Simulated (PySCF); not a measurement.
# C10H8: fields and orbitals

Aim: take C10H8 and compute its lowest excited states, analyse its density (charges, bond critical points, surface potential) and localise its valence orbitals.

Computed with PySCF 2.14.0. Level: levels as typed in each script, gas phase, geometry from GFN2-xTB.

### Step 1. The system as given

SMILES `c1ccc2cccc2cc1`, 18 atoms, charge 0, spin multiplicity 1.

Bond lengths: C1–C2 1.388 Å, C1–C10 1.388 Å, C1–H11 1.084 Å, C2–C3 1.387 Å, C2–H12 1.083 Å, C3–C4 1.382 Å, C3–H13 1.085 Å, C4–C5 1.396 Å, C4–C8 1.487 Å, C5–C6 1.392 Å, C5–H14 1.075 Å, C6–C7 1.392 Å, C6–H15 1.076 Å, C7–C8 1.396 Å, C7–H16 1.075 Å, C8–C9 1.382 Å, C9–C10 1.387 Å, C9–H17 1.085 Å and more. Angles: C2–C1–C10 129.9°, C2–C1–H11 115.0°, C10–C1–H11 115.0°, C1–C2–C3 128.8°, C1–C2–H12 115.5°, C3–C2–H12 115.7°, C2–C3–C4 128.6°, C2–C3–H13 116.1°, C4–C3–H13 115.3°, C3–C4–C5 126.0°, C3–C4–C8 127.6°, C5–C4–C8 106.4°, C4–C5–C6 108.9°, C4–C5–H14 125.2°, C6–C5–H14 125.9°, C5–C6–C7 109.5°, C5–C6–H15 125.2°, C7–C6–H15 125.2° and more.

As a file:

```mol
C10H8
  3D, bonds by distance, orders not assigned

 18 19  0  0  0  0  0  0  0  0999 V2000
    2.4826   -0.0000    0.0000 C   0  0
    1.8951    1.2576    0.0000 C   0  0
    0.5474    1.5877    0.0000 C   0  0
   -0.5467    0.7436    0.0000 C   0  0
   -1.8866    1.1368    0.0000 C   0  0
   -2.6893   -0.0000    0.0000 C   0  0
   -1.8867   -1.1367    0.0000 C   0  0
   -0.5468   -0.7436    0.0000 C   0  0
    0.5474   -1.5877    0.0000 C   0  0
    1.8950   -1.2576    0.0000 C   0  0
    3.5670   -0.0001    0.0000 H   0  0
    2.5837    2.0940    0.0000 H   0  0
    0.3159    2.6478    0.0000 H   0  0
   -2.2339    2.1539    0.0000 H   0  0
   -3.7656   -0.0002    0.0000 H   0  0
   -2.2340   -2.1538    0.0000 H   0  0
    0.3158   -2.6478    0.0000 H   0  0
    2.5836   -2.0941    0.0000 H   0  0
  1  2  8  0
  2  3  8  0
  3  4  8  0
  4  5  8  0
  5  6  8  0
  6  7  8  0
  7  8  8  0
  8  9  8  0
  9 10  8  0
  1 11  8  0
  2 12  8  0
  3 13  8  0
  5 14  8  0
  6 15  8  0
  7 16  8  0
  9 17  8  0
 10 18  8  0
  1 10  8  0
  4  8  8  0
M  END
```

### Step 2. Excited states (HF/6-31g*)

Contents of input.py:

```python
import numpy as np
from pyscf import gto, scf, dft, tdscf
from pyscf.scf import atom_ks, atom_hf
from scipy.linalg import block_diag

def solve(mol, dm0=None, hcore=None):
    mf = scf.UHF(mol) if mol.spin else scf.RHF(mol)
    mf = mf.density_fit(auxbasis='def2-universal-jkfit')
    mf.conv_tol, mf.max_cycle = 1e-8, 80
    if hcore is not None:
        mf.get_hcore = lambda *args: hcore
    mf.kernel(dm0)
    if not mf.converged:
        mf = mf.newton().run(mf.mo_coeff, mf.mo_occ, max_cycle=30)
    assert mf.converged, 'SCF not converged'
    return mf

mol = gto.M(atom='''
C      2.48259    -0.00002     0.00000
C      1.89506     1.25759     0.00000
C      0.54742     1.58770     0.00000
C     -0.54675     0.74362     0.00000
C     -1.88664     1.13682     0.00000
C     -2.68932    -0.00002     0.00000
C     -1.88668    -1.13673     0.00000
C     -0.54678    -0.74358     0.00000
C      0.54736    -1.58770     0.00000
C      1.89501    -1.25763     0.00000
H      3.56696    -0.00015     0.00000
H      2.58368     2.09398     0.00000
H      0.31590     2.64779     0.00000
H     -2.23389     2.15393     0.00000
H     -3.76558    -0.00019     0.00000
H     -2.23397    -2.15383     0.00000
H      0.31580    -2.64778     0.00000
H      2.58360    -2.09405     0.00000
''', basis='6-31g*', charge=0, spin=0, verbose=4)
mf = solve(mol)
td = mf.TDA()
td.nstates, td.singlet, td.conv_tol = 5, True, 1e-5
td.kernel()
td.analyze()
x, y = np.array([p[0] for p in td.xy]), np.array([p[1] + 0 * p[0] for p in td.xy])
f, mu = td.oscillator_strength(), td.transition_dipole()
nto = [td.get_nto(state=i + 1, verbose=4) for i in range(len(td.e))]
# spherically averaged free atoms, for the promolecule
atm = scf.atom_hf.get_atm_nrhf(mol)
pro = block_diag(*[(atm[a[0]][2] * atm[a[0]][3]) @ atm[a[0]][2].T for a in mol._atom])
np.savez('result.npz', e=td.e, f=f, ok=td.converged, w=[n[0] for n in nto], nto=[n[1] for n in nto], x=x, y=y, c=mf.mo_coeff, occ=mf.mo_occ, eps=mf.mo_energy, pro=pro, mu=mu)
```

Launch:

```
> OMP_NUM_THREADS=1 python input.py
```

### Step 4. Density, bond paths and surface potential (TPSSh/def2-svp)

Contents of input.py:

```python
import numpy as np
from pyscf import gto, scf, dft
from pyscf.scf import atom_ks, atom_hf
from scipy.linalg import block_diag

def solve(mol, dm0=None, hcore=None):
    mf = (dft.UKS if mol.spin else dft.RKS)(mol, xc='tpssh')
    mf.grids.level = 3
    mf = mf.density_fit(auxbasis='def2-universal-jkfit')
    mf.conv_tol, mf.max_cycle = 1e-8, 80
    if hcore is not None:
        mf.get_hcore = lambda *args: hcore
    mf.kernel(dm0)
    if not mf.converged:
        mf = mf.newton().run(mf.mo_coeff, mf.mo_occ, max_cycle=30)
    assert mf.converged, 'SCF not converged'
    return mf

mol = gto.M(atom='''
C      2.48259    -0.00002     0.00000
C      1.89506     1.25759     0.00000
C      0.54742     1.58770     0.00000
C     -0.54675     0.74362     0.00000
C     -1.88664     1.13682     0.00000
C     -2.68932    -0.00002     0.00000
C     -1.88668    -1.13673     0.00000
C     -0.54678    -0.74358     0.00000
C      0.54736    -1.58770     0.00000
C      1.89501    -1.25763     0.00000
H      3.56696    -0.00015     0.00000
H      2.58368     2.09398     0.00000
H      0.31590     2.64779     0.00000
H     -2.23389     2.15393     0.00000
H     -3.76558    -0.00019     0.00000
H     -2.23397    -2.15383     0.00000
H      0.31580    -2.64778     0.00000
H      2.58360    -2.09405     0.00000
''', basis='def2-svp', charge=0, spin=0, verbose=4)
mf = solve(mol)
mf.analyze()
# spherically averaged free atoms, for the promolecule
atm = atom_ks.get_atm_nrks(mol, xc='tpssh')
pro = block_diag(*[(atm[a[0]][2] * atm[a[0]][3]) @ atm[a[0]][2].T for a in mol._atom])
np.savez('result.npz', e=mf.e_tot, c=mf.mo_coeff, occ=mf.mo_occ, eps=mf.mo_energy, pro=pro, dip=mf.dip_moment(verbose=0), s2=mf.spin_square()[0])
```

### Step 6. Localised orbitals (TPSSh/cc-pvdz)

Edit input.py of step 4 so:

```diff
@@ -1,5 +1,4 @@
 import numpy as np
-from pyscf import gto, scf, dft
-from pyscf.scf import atom_ks, atom_hf
-from scipy.linalg import block_diag
+from pyscf import gto, scf, dft, lo
+from pyscf.data.elements import chemcore
 
@@ -37,8 +36,25 @@
 H      2.58360    -2.09405     0.00000
-''', basis='def2-svp', charge=0, spin=0, verbose=4)
+''', basis='cc-pvdz', charge=0, spin=0, verbose=4)
 mf = solve(mol)
-mf.analyze()
-# spherically averaged free atoms, for the promolecule
-atm = atom_ks.get_atm_nrks(mol, xc='tpssh')
-pro = block_diag(*[(atm[a[0]][2] * atm[a[0]][3]) @ atm[a[0]][2].T for a in mol._atom])
-np.savez('result.npz', e=mf.e_tot, c=mf.mo_coeff, occ=mf.mo_occ, eps=mf.mo_energy, pro=pro, dip=mf.dip_moment(verbose=0), s2=mf.spin_square()[0])
+occ_all = mf.mo_coeff[:, mf.mo_occ > 0]
+occ = occ_all[:, chemcore(mol):]
+pm = lo.PM(mol, occ, pop_method='meta_lowdin')
+loc = pm.kernel()
+for _ in range(5):
+    new, stable = pm.stability_jacobi(return_status=True)
+    if stable:
+        break
+    loc = pm.kernel(new)
+fock, s = mf.get_fock(), mf.get_ovlp()
+ortho = lo.orth_ao(mol, 'meta_lowdin')
+labels = mol.ao_labels(fmt=None)
+vir = loc[:, :0]
+both = np.hstack([loc, vir])
+p = (ortho.T @ s @ both) ** 2
+pop = np.array([p[[l[0] == a for l in labels]].sum(0) for a in range(mol.natm)])
+spd = np.array([[p[[l[0] == a and l[2][-1] == k for l in labels]].sum(0) for k in 'spd'] for a in range(mol.natm)])
+eps = np.einsum('pi,pq,qi->i', both, fock, both)
+for i in np.argsort(eps):
+    top = np.argsort(-pop[:, i])[:3]
+    print('%3d %s %9.4f Eh ' % (i + 1, 'occ' if i < loc.shape[1] else 'vir', eps[i]), '  '.join('%s%d %.3f' % (mol.atom_symbol(a), a + 1, pop[a, i]) for a in top))
+np.savez('result.npz', c=both, nocc=loc.shape[1], pop=pop, spd=spd, eps=eps, e=mf.e_tot)
```

(Steps that only read results are left out.)

Q: Predict the outcome of this session. Wanted: lowest singlet excitation; dipole moment; HOMO, LUMO.

**Answer**, as computed:

| quantity | value |
| --- | --- |
| lowest singlet excitation (HF/6-31g*) | 2.95 eV |
| dipole moment (TPSSh/def2-svp) | 1.02 D |
| HOMO, LUMO (TPSSh/def2-svp) | -5.13, -2.32 eV |
| localised occupied orbitals above −45 eV (TPSSh/cc-pvdz) | 24 |

At TPSSh/def2-svp: The highest Hirshfeld charge is on H13 and H17 (+0.05 e), the lowest on C5 and C7 (−0.08 e). Against the measured dipole moment of C10H8, 0.882 D (NIST CCCBDB Release 22 (SRD 101), experimental dipoles), the calculated 1.02 D is off by +0.13 D. The geometry is from GFN2-xTB, and vibration is left out. All values hold at the given geometry, in the gas phase.

**Sources of the measured values.**

NIST CCCBDB Release 22 (SRD 101), experimental dipoles reports, for the gas of C10H8: dipole moment 0.882 D.

Run times: 3 timed runs behind this (inputs of 18 atoms) took 1.8 to 4.1 min of wall time each, on one thread of Arm Neoverse V1. The hosts were shared with other jobs.
